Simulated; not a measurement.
# Sn: freezing in a mode

This session takes Sn and sets out to trace the energy along mode 6.

Program: an electronic-structure code. Level of theory: DFT PBEsol, scalar-relativistic, plane waves, PAW. These are calculated values, not measurements.

2 further runs of the same task are left out: 2 set aside as unsound or not needed.

## (1) The system as given

The structure is cubic, space group Fd-3m (No. 227). The conventional cell has a = 6.542 Å, b = 6.542 Å, c = 6.542 Å, α = 90.00°, β = 90.00°, γ = 90.00°. Sn (site symmetry -43m) has 4 Sn at 2.83 Å as nearest neighbours.

As a file:

```xyz
4
Lattice="0.0000 -3.2708 -3.2708 0.0000 3.2708 -3.2708 6.5416 0.0000 0.0000" Properties=species:S:1:pos:R:3 pbc="T T T"
Sn    0.0000    0.0000   -3.2708
Sn    3.2708    0.0000    0.0000
Sn    1.6354    1.6354   -1.6354
Sn    4.9062   -1.6354   -1.6354
```

It is built from the cell relaxed beforehand with the same method (34.99 Å³/atom).

## (2) Zero of energy

The cell is repeated 2 times, 4 atoms in all. The reference gives a free energy of -23799.0169 eV, pressure -0.04 GPa, largest force 0.000 eV/Å and gap on the mesh none (metal). It was computed beforehand with the settings of the runs below.

## (3) Next: freezing in a mode

Mode 6 of the phonon run on this cell, counted from the lowest, is frozen in: each atom moves by x times its row below, so x is the largest displacement.

```
atom      ux     uy     uz
 Sn1   1.000  0.000  0.000
 Sn2  -1.000  0.000  0.000
 Sn3   0.000  0.000  0.000
 Sn4   0.000  0.000  0.000
```

## (4) x = -0.120 Å

Input file input.yaml:

```yaml
crystal:
  lattice:
    - [0.0, -3.2707792798, -3.2707792798]
    - [0.0, 3.2707792798, -3.2707792798]
    - [6.5415585596, 0.0, 0.0]
  atoms:
    - { symbol: Sn, position: [0.5, 0.5, -0.0183442522] }
    - { symbol: Sn, position: [0.0, 0.0, 0.5183442522] }
    - { symbol: Sn, position: [0.0, 0.5, 0.25] }
    - { symbol: Sn, position: [0.5, 0.0, 0.75] }
basis:
  ecutwfc: 420
kpoints:
  mp_grid: { grid: [14, 14, 10] }
hamiltonian:
  xc: pbesol
scf:
  occupations: { method: gaussian, width: 0.15 }
output:
  forces: true
  stress: true
  eigenvalues: true
```

Run with:

```console
dft run input.yaml --threads 2 --pin off --max-ram 5120MiB --backend cpu --events-out ev --progress --plain --runs-dir out
```

Log, shortened:

```text
Warning: RAYON_NUM_THREADS=2 ignored (pool sized by the plan → 2); use --threads N
[...]
Pseudopotentials: kind: paw
Pseudopotential: Sn, paw, valence charge 14, recommended cutoff 420 eV (normal), Sn.paw
Functional definition: PBEsol
[...]
Crystal: 4 atoms, lattice volume = 139.963 Å³
Basis set: ecut = 420 eV, 2725 PW (Γ), exchange–correlation on 64×64×90 points (8 copies of the dense FFT grid, shifted against one another)
Bands: 34, of which v1, the nominal top of the filled ones, is band 28 counted from 1 (27 counted from 0)
Symmetry: 8 space group operations
Space group: P-4m2 (ITA 115), of the structure as read, at distance tolerance 5.2e-5 Å
k-points: 216 of 1960 (time reversal used)
[...]
SCF iter   1: F=—  HF=-23798.884562 eV  |F-HF|=—  |Δ(HF+E_count)|=         —  Δρ=2.73e-3  dr2=1.20e-2  ethr=1.77e-3  ⟨swp⟩=6.4  Hψ=30957  notcnv=0
[...]
SCF iter   8: F=-23798.881643 eV  HF=-23798.881643 eV  |F-HF|=1.82e-10  |Δ(HF+E_count)|=   1.29e-8  Δρ=4.38e-6  dr2=6.55e-8  ethr=1.79e-10  ⟨swp⟩=9.8  Hψ=29670  notcnv=0
[...]
SCF converged after 8 iterations
Free energy (F): -23798.881643 eV
[...]
E sigma→0 (E₀):  -23798.879879 eV
Entropy (-TS):   -0.003530 eV (-0.882 meV/atom)
Fermi energy:    7.395990 eV
[...]
--- Forces (eV/Å), atoms counted from 1 ---
  atom   1  Sn     1.12241651     0.00000000     0.00000000
  atom   2  Sn    -1.12241651    -0.00000000     0.00000000
  atom   3  Sn     0.00000000     0.00000000    -0.00000000
  atom   4  Sn     0.00000000    -0.00000000    -0.00000000
[...]
--- Stress (GPa, compression-positive) ---
       -0.021755       0.000000      -0.000000
        0.000000       0.377453       0.000000
        0.000000       0.000000       0.377453
  P = ⅓ Tr σ = 0.2444 GPa (2.444 kbar)
--- Band table (eV; the first three rows and the last of 216) ---
[...]
```

Wall time 21 s (2 threads of Intel Xeon 6975P-C (Granite Rapids), shared host); peak memory 0.94 GiB.

## (5) At x = 0.090 Å

Changes to input.yaml since step 4:

```diff
@@ -6,4 +6,4 @@
   atoms:
-    - { symbol: Sn, position: [0.5, 0.5, -0.0183442522] }
-    - { symbol: Sn, position: [0.0, 0.0, 0.5183442522] }
+    - { symbol: Sn, position: [0.5, 0.5, 0.0137581892] }
+    - { symbol: Sn, position: [0.0, 0.0, 0.4862418108] }
     - { symbol: Sn, position: [0.0, 0.5, 0.25] }
```

Run with:

```console
dft run input.yaml --threads 2 --pin off --max-ram 5120MiB --backend cpu --events-out ev --progress --plain --runs-dir out
```

Log, shortened:

```text
Warning: RAYON_NUM_THREADS=2 ignored (pool sized by the plan → 2); use --threads N
[...]
Pseudopotentials: kind: paw
Pseudopotential: Sn, paw, valence charge 14, recommended cutoff 420 eV (normal), Sn.paw
Functional definition: PBEsol
[...]
Crystal: 4 atoms, lattice volume = 139.963 Å³
Basis set: ecut = 420 eV, 2725 PW (Γ), exchange–correlation on 64×64×90 points (8 copies of the dense FFT grid, shifted against one another)
Bands: 34, of which v1, the nominal top of the filled ones, is band 28 counted from 1 (27 counted from 0)
Symmetry: 8 space group operations
Space group: P-4m2 (ITA 115), of the structure as read, at distance tolerance 5.2e-5 Å
k-points: 216 of 1960 (time reversal used)
[...]
SCF iter   1: F=—  HF=-23798.943540 eV  |F-HF|=—  |Δ(HF+E_count)|=         —  Δρ=2.73e-3  dr2=1.14e-2  ethr=1.77e-3  ⟨swp⟩=6.4  Hψ=31107  notcnv=0
[...]
SCF iter   8: F=-23798.940689 eV  HF=-23798.940689 eV  |F-HF|=4.01e-9  |Δ(HF+E_count)|=   6.47e-9  Δρ=3.47e-6  dr2=4.66e-8  ethr=1.79e-10  ⟨swp⟩=9.5  Hψ=28877  notcnv=0
[...]
SCF converged after 8 iterations
Free energy (F): -23798.940689 eV
[...]
E sigma→0 (E₀):  -23798.938987 eV
Entropy (-TS):   -0.003405 eV (-0.851 meV/atom)
Fermi energy:    7.394218 eV
[...]
--- Forces (eV/Å), atoms counted from 1 ---
  atom   1  Sn    -0.84518961    -0.00000000     0.00000000
  atom   2  Sn     0.84518961     0.00000000     0.00000000
  atom   3  Sn     0.00000000     0.00000000    -0.00000000
  atom   4  Sn     0.00000000     0.00000000    -0.00000000
[...]
--- Stress (GPa, compression-positive) ---
       -0.028233       0.000000       0.000000
        0.000000       0.196354       0.000000
        0.000000       0.000000       0.196354
  P = ⅓ Tr σ = 0.1215 GPa (1.215 kbar)
--- Band table (eV; the first three rows and the last of 216) ---
[...]
```

It took 21 s on 2 threads of Intel Xeon 6975P-C (Granite Rapids), shared host; peak memory 0.94 GiB.

## (6) At x = -0.060 Å

Changes to input.yaml since step 5:

```diff
@@ -6,4 +6,4 @@
   atoms:
-    - { symbol: Sn, position: [0.5, 0.5, 0.0137581892] }
-    - { symbol: Sn, position: [0.0, 0.0, 0.4862418108] }
+    - { symbol: Sn, position: [0.5, 0.5, -0.0091721261] }
+    - { symbol: Sn, position: [0.0, 0.0, 0.5091721261] }
     - { symbol: Sn, position: [0.0, 0.5, 0.25] }
```

Run with:

```console
dft run input.yaml --threads 2 --pin off --max-ram 5120MiB --backend cpu --events-out ev --progress --plain --runs-dir out
```

Log, shortened:

```text
Warning: RAYON_NUM_THREADS=2 ignored (pool sized by the plan → 2); use --threads N
[...]
Pseudopotentials: kind: paw
Pseudopotential: Sn, paw, valence charge 14, recommended cutoff 420 eV (normal), Sn.paw
Functional definition: PBEsol
[...]
Crystal: 4 atoms, lattice volume = 139.963 Å³
Basis set: ecut = 420 eV, 2725 PW (Γ), exchange–correlation on 64×64×90 points (8 copies of the dense FFT grid, shifted against one another)
Bands: 34, of which v1, the nominal top of the filled ones, is band 28 counted from 1 (27 counted from 0)
Symmetry: 8 space group operations
Space group: P-4m2 (ITA 115), of the structure as read, at distance tolerance 5.2e-5 Å
k-points: 216 of 1960 (time reversal used)
[...]
SCF iter   1: F=—  HF=-23798.986169 eV  |F-HF|=—  |Δ(HF+E_count)|=         —  Δρ=2.71e-3  dr2=1.09e-2  ethr=1.77e-3  ⟨swp⟩=6.3  Hψ=31323  notcnv=0
[...]
SCF iter   8: F=-23798.983008 eV  HF=-23798.983008 eV  |F-HF|=5.88e-9  |Δ(HF+E_count)|=   2.27e-8  Δρ=3.29e-6  dr2=3.54e-8  ethr=1.79e-10  ⟨swp⟩=5.0  Hψ=23033  notcnv=0
[...]
SCF converged after 8 iterations
Free energy (F): -23798.983008 eV
[...]
E sigma→0 (E₀):  -23798.981354 eV
Entropy (-TS):   -0.003309 eV (-0.827 meV/atom)
Fermi energy:    7.392951 eV
[...]
--- Forces (eV/Å), atoms counted from 1 ---
  atom   1  Sn     0.56504388     0.00000000     0.00000000
  atom   2  Sn    -0.56504388    -0.00000000     0.00000000
  atom   3  Sn     0.00000000     0.00000000    -0.00000000
  atom   4  Sn     0.00000000     0.00000000    -0.00000000
[...]
--- Stress (GPa, compression-positive) ---
       -0.033320       0.000000       0.000000
        0.000000       0.066943       0.000000
       -0.000000       0.000000       0.066943
  P = ⅓ Tr σ = 0.0335 GPa (0.335 kbar)
--- Band table (eV; the first three rows and the last of 216) ---
[...]
```

It took 22 s on 2 threads of Intel Xeon 6975P-C (Granite Rapids), shared host; peak memory 0.94 GiB.

## (7) Point x = 0.030 Å

Changes to input.yaml since step 6:

```diff
@@ -6,4 +6,4 @@
   atoms:
-    - { symbol: Sn, position: [0.5, 0.5, -0.0091721261] }
-    - { symbol: Sn, position: [0.0, 0.0, 0.5091721261] }
+    - { symbol: Sn, position: [0.5, 0.5, 0.0045860631] }
+    - { symbol: Sn, position: [0.0, 0.0, 0.4954139369] }
     - { symbol: Sn, position: [0.0, 0.5, 0.25] }
```

Run with:

```console
dft run input.yaml --threads 2 --pin off --max-ram 5120MiB --backend cpu --events-out ev --progress --plain --runs-dir out
```

Log, shortened:

```text
[...]
SCF converged after 7 iterations
Free energy (F): -23799.008456 eV
[...]
E sigma→0 (E₀):  -23799.006832 eV
Entropy (-TS):   -0.003249 eV (-0.812 meV/atom)
Fermi energy:    7.392259 eV
[...]
--- Forces (eV/Å), atoms counted from 1 ---
  atom   1  Sn    -0.28300720     0.00000000     0.00000000
  atom   2  Sn     0.28300720    -0.00000000     0.00000000
  atom   3  Sn     0.00000000     0.00000000    -0.00000000
  atom   4  Sn     0.00000000    -0.00000000    -0.00000000
[...]
--- Stress (GPa, compression-positive) ---
       -0.036719       0.000000       0.000000
        0.000000      -0.010907      -0.000000
        0.000000      -0.000000      -0.010907
  P = ⅓ Tr σ = -0.0195 GPa (-0.195 kbar)
--- Band table (eV; the first three rows and the last of 216) ---
[...]
```

Wall time 19 s (2 threads of Intel Xeon 6975P-C (Granite Rapids), shared host); peak memory 0.94 GiB.

## (8) At x = 0.105 Å

Changes to input.yaml since step 7:

```diff
@@ -6,4 +6,4 @@
   atoms:
-    - { symbol: Sn, position: [0.5, 0.5, 0.0045860631] }
-    - { symbol: Sn, position: [0.0, 0.0, 0.4954139369] }
+    - { symbol: Sn, position: [0.5, 0.5, 0.0160512207] }
+    - { symbol: Sn, position: [0.0, 0.0, 0.4839487793] }
     - { symbol: Sn, position: [0.0, 0.5, 0.25] }
```

Run with:

```console
dft run input.yaml --threads 2 --pin off --max-ram 5120MiB --backend cpu --events-out ev --progress --plain --runs-dir out
```

Log, shortened:

```text
Warning: RAYON_NUM_THREADS=2 ignored (pool sized by the plan → 2); use --threads N
[...]
Pseudopotentials: kind: paw
Pseudopotential: Sn, paw, valence charge 14, recommended cutoff 420 eV (normal), Sn.paw
Functional definition: PBEsol
[...]
Crystal: 4 atoms, lattice volume = 139.963 Å³
Basis set: ecut = 420 eV, 2725 PW (Γ), exchange–correlation on 64×64×90 points (8 copies of the dense FFT grid, shifted against one another)
Bands: 34, of which v1, the nominal top of the filled ones, is band 28 counted from 1 (27 counted from 0)
Symmetry: 8 space group operations
Space group: P-4m2 (ITA 115), of the structure as read, at distance tolerance 5.2e-5 Å
k-points: 216 of 1960 (time reversal used)
[...]
SCF iter   1: F=—  HF=-23798.916081 eV  |F-HF|=—  |Δ(HF+E_count)|=         —  Δρ=2.73e-3  dr2=1.17e-2  ethr=1.77e-3  ⟨swp⟩=6.3  Hψ=31028  notcnv=0
[...]
SCF iter   8: F=-23798.913246 eV  HF=-23798.913246 eV  |F-HF|=2.31e-9  |Δ(HF+E_count)|=   1.13e-8  Δρ=3.77e-6  dr2=5.33e-8  ethr=1.79e-10  ⟨swp⟩=9.6  Hψ=29097  notcnv=0
[...]
SCF converged after 8 iterations
Free energy (F): -23798.913246 eV
[...]
E sigma→0 (E₀):  -23798.911514 eV
Entropy (-TS):   -0.003464 eV (-0.866 meV/atom)
Fermi energy:    7.395042 eV
[...]
--- Forces (eV/Å), atoms counted from 1 ---
  atom   1  Sn    -0.98423383    -0.00000000     0.00000000
  atom   2  Sn     0.98423383     0.00000000     0.00000000
  atom   3  Sn     0.00000000    -0.00000000    -0.00000000
  atom   4  Sn     0.00000000     0.00000000    -0.00000000
[...]
--- Stress (GPa, compression-positive) ---
       -0.025130       0.000000       0.000000
        0.000000       0.280443      -0.000000
        0.000000      -0.000000       0.280443
  P = ⅓ Tr σ = 0.1786 GPa (1.786 kbar)
--- Band table (eV; the first three rows and the last of 216) ---
[...]
```

It took 21 s on 2 threads of Intel Xeon 6975P-C (Granite Rapids), shared host; peak memory 0.93 GiB.

## (9) At x = 0.075 Å

Changes to input.yaml since step 8:

```diff
@@ -6,4 +6,4 @@
   atoms:
-    - { symbol: Sn, position: [0.5, 0.5, 0.0160512207] }
-    - { symbol: Sn, position: [0.0, 0.0, 0.4839487793] }
+    - { symbol: Sn, position: [0.5, 0.5, 0.0114651576] }
+    - { symbol: Sn, position: [0.0, 0.0, 0.4885348424] }
     - { symbol: Sn, position: [0.0, 0.5, 0.25] }
```

Run with:

```console
dft run input.yaml --threads 2 --pin off --max-ram 5120MiB --backend cpu --events-out ev --progress --plain --runs-dir out
```

Log, shortened:

```text
Warning: RAYON_NUM_THREADS=2 ignored (pool sized by the plan → 2); use --threads N
[...]
Pseudopotentials: kind: paw
Pseudopotential: Sn, paw, valence charge 14, recommended cutoff 420 eV (normal), Sn.paw
Functional definition: PBEsol
[...]
Crystal: 4 atoms, lattice volume = 139.963 Å³
Basis set: ecut = 420 eV, 2725 PW (Γ), exchange–correlation on 64×64×90 points (8 copies of the dense FFT grid, shifted against one another)
Bands: 34, of which v1, the nominal top of the filled ones, is band 28 counted from 1 (27 counted from 0)
Symmetry: 8 space group operations
Space group: P-4m2 (ITA 115), of the structure as read, at distance tolerance 5.2e-5 Å
k-points: 216 of 1960 (time reversal used)
[...]
SCF iter   1: F=—  HF=-23798.966903 eV  |F-HF|=—  |Δ(HF+E_count)|=         —  Δρ=2.72e-3  dr2=1.12e-2  ethr=1.77e-3  ⟨swp⟩=6.3  Hψ=31273  notcnv=0
[...]
SCF iter   8: F=-23798.963950 eV  HF=-23798.963950 eV  |F-HF|=4.77e-9  |Δ(HF+E_count)|=   6.03e-9  Δρ=3.47e-6  dr2=4.29e-8  ethr=1.79e-10  ⟨swp⟩=4.7  Hψ=22531  notcnv=0
[...]
SCF converged after 8 iterations
Free energy (F): -23798.963950 eV
[...]
E sigma→0 (E₀):  -23798.962273 eV
Entropy (-TS):   -0.003353 eV (-0.838 meV/atom)
Fermi energy:    7.393520 eV
[...]
--- Forces (eV/Å), atoms counted from 1 ---
  atom   1  Sn    -0.70541433    -0.00000000     0.00000000
  atom   2  Sn     0.70541433     0.00000000     0.00000000
  atom   3  Sn     0.00000000     0.00000000    -0.00000000
  atom   4  Sn     0.00000000     0.00000000    -0.00000000
[...]
--- Stress (GPa, compression-positive) ---
       -0.030982       0.000000       0.000000
        0.000000       0.125188       0.000000
        0.000000       0.000000       0.125188
  P = ⅓ Tr σ = 0.0731 GPa (0.731 kbar)
--- Band table (eV; the first three rows and the last of 216) ---
[...]
```

Wall time 22 s (2 threads of Intel Xeon 6975P-C (Granite Rapids), shared host); peak memory 0.95 GiB.

## (10) Point x = 0.045 Å

Changes to input.yaml since step 9:

```diff
@@ -6,4 +6,4 @@
   atoms:
-    - { symbol: Sn, position: [0.5, 0.5, 0.0114651576] }
-    - { symbol: Sn, position: [0.0, 0.0, 0.4885348424] }
+    - { symbol: Sn, position: [0.5, 0.5, 0.0068790946] }
+    - { symbol: Sn, position: [0.0, 0.0, 0.4931209054] }
     - { symbol: Sn, position: [0.0, 0.5, 0.25] }
```

Run with:

```console
dft run input.yaml --threads 2 --pin off --max-ram 5120MiB --backend cpu --events-out ev --progress --plain --runs-dir out
```

Log, shortened:

```text
[...]
SCF converged after 7 iterations
Free energy (F): -23798.997848 eV
[...]
E sigma→0 (E₀):  -23798.996211 eV
Entropy (-TS):   -0.003274 eV (-0.819 meV/atom)
Fermi energy:    7.392566 eV
[...]
--- Forces (eV/Å), atoms counted from 1 ---
  atom   1  Sn    -0.42421851    -0.00000000     0.00000000
  atom   2  Sn     0.42421851     0.00000000     0.00000000
  atom   3  Sn     0.00000000     0.00000000    -0.00000000
  atom   4  Sn     0.00000000     0.00000000    -0.00000000
[...]
--- Stress (GPa, compression-positive) ---
       -0.035339       0.000000       0.000000
        0.000000       0.021481      -0.000000
       -0.000000      -0.000000       0.021481
  P = ⅓ Tr σ = 0.0025 GPa (0.025 kbar)
--- Band table (eV; the first three rows and the last of 216) ---
[...]
```

Run time: 20 s. Hardware: 2 threads of Intel Xeon 6975P-C (Granite Rapids), shared host; peak memory 0.93 GiB.

## (11) At x = 0.015 Å

Changes to input.yaml since step 10:

```diff
@@ -6,4 +6,4 @@
   atoms:
-    - { symbol: Sn, position: [0.5, 0.5, 0.0068790946] }
-    - { symbol: Sn, position: [0.0, 0.0, 0.4931209054] }
+    - { symbol: Sn, position: [0.5, 0.5, 0.0022930315] }
+    - { symbol: Sn, position: [0.0, 0.0, 0.4977069685] }
     - { symbol: Sn, position: [0.0, 0.5, 0.25] }
```

Run with:

```console
dft run input.yaml --threads 2 --pin off --max-ram 5120MiB --backend cpu --events-out ev --progress --plain --runs-dir out
```

Log, shortened:

```text
[...]
SCF converged after 7 iterations
Free energy (F): -23799.014825 eV
[...]
E sigma→0 (E₀):  -23799.013208 eV
Entropy (-TS):   -0.003234 eV (-0.809 meV/atom)
Fermi energy:    7.392074 eV
[...]
--- Forces (eV/Å), atoms counted from 1 ---
  atom   1  Sn    -0.14156349    -0.00000000     0.00000000
  atom   2  Sn     0.14156349    -0.00000000     0.00000000
  atom   3  Sn     0.00000000     0.00000000    -0.00000000
  atom   4  Sn     0.00000000     0.00000000    -0.00000000
[...]
--- Stress (GPa, compression-positive) ---
       -0.037551       0.000000       0.000000
        0.000000      -0.030336       0.000000
       -0.000000       0.000000      -0.030336
  P = ⅓ Tr σ = -0.0327 GPa (-0.327 kbar)
--- Band table (eV; the first three rows and the last of 216) ---
[...]
```

It took 19 s on 2 threads of Intel Xeon 6975P-C (Granite Rapids), shared host; peak memory 0.95 GiB.

## (12) All points together

All points in order; energies are free energies above the reference cell:

| x (Å) | ΔE (meV/cell) | force along the mode (eV/Å) | pressure (GPa) |
| --- | --- | --- | --- |
| -0.120 | 135.3 | 2.245 | 0.2 |
| -0.060 | 33.9 | 1.130 | 0.0 |
| 0.000 | 0.0 | 0.000 | 0.0 |
| 0.015 | 2.1 | -0.283 | 0.0 |
| 0.030 | 8.5 | -0.566 | 0.0 |
| 0.045 | 19.1 | -0.848 | 0.0 |
| 0.075 | 53.0 | -1.411 | 0.1 |
| 0.090 | 76.3 | -1.690 | 0.1 |
| 0.105 | 103.7 | -1.968 | 0.2 |

Not run, since symmetry makes them alike: 0.120 repeats -0.120, -0.090 repeats 0.090, 0.060 repeats -0.060, -0.030 repeats 0.030. Energy, pressure and gap are the same there.

## (13) Outcome

| quantity | value |
| --- | --- |
| harmonic wavenumber of the mode | 147 cm⁻¹ |
| the same from the force at an amplitude of 0.015 Å | 147 cm⁻¹ |

What this shows: The force at the smallest amplitude gives 147 cm⁻¹ against 147 cm⁻¹ from the phonon run, so the curve is close to a parabola there. No sampled point lies below the undisturbed cell.
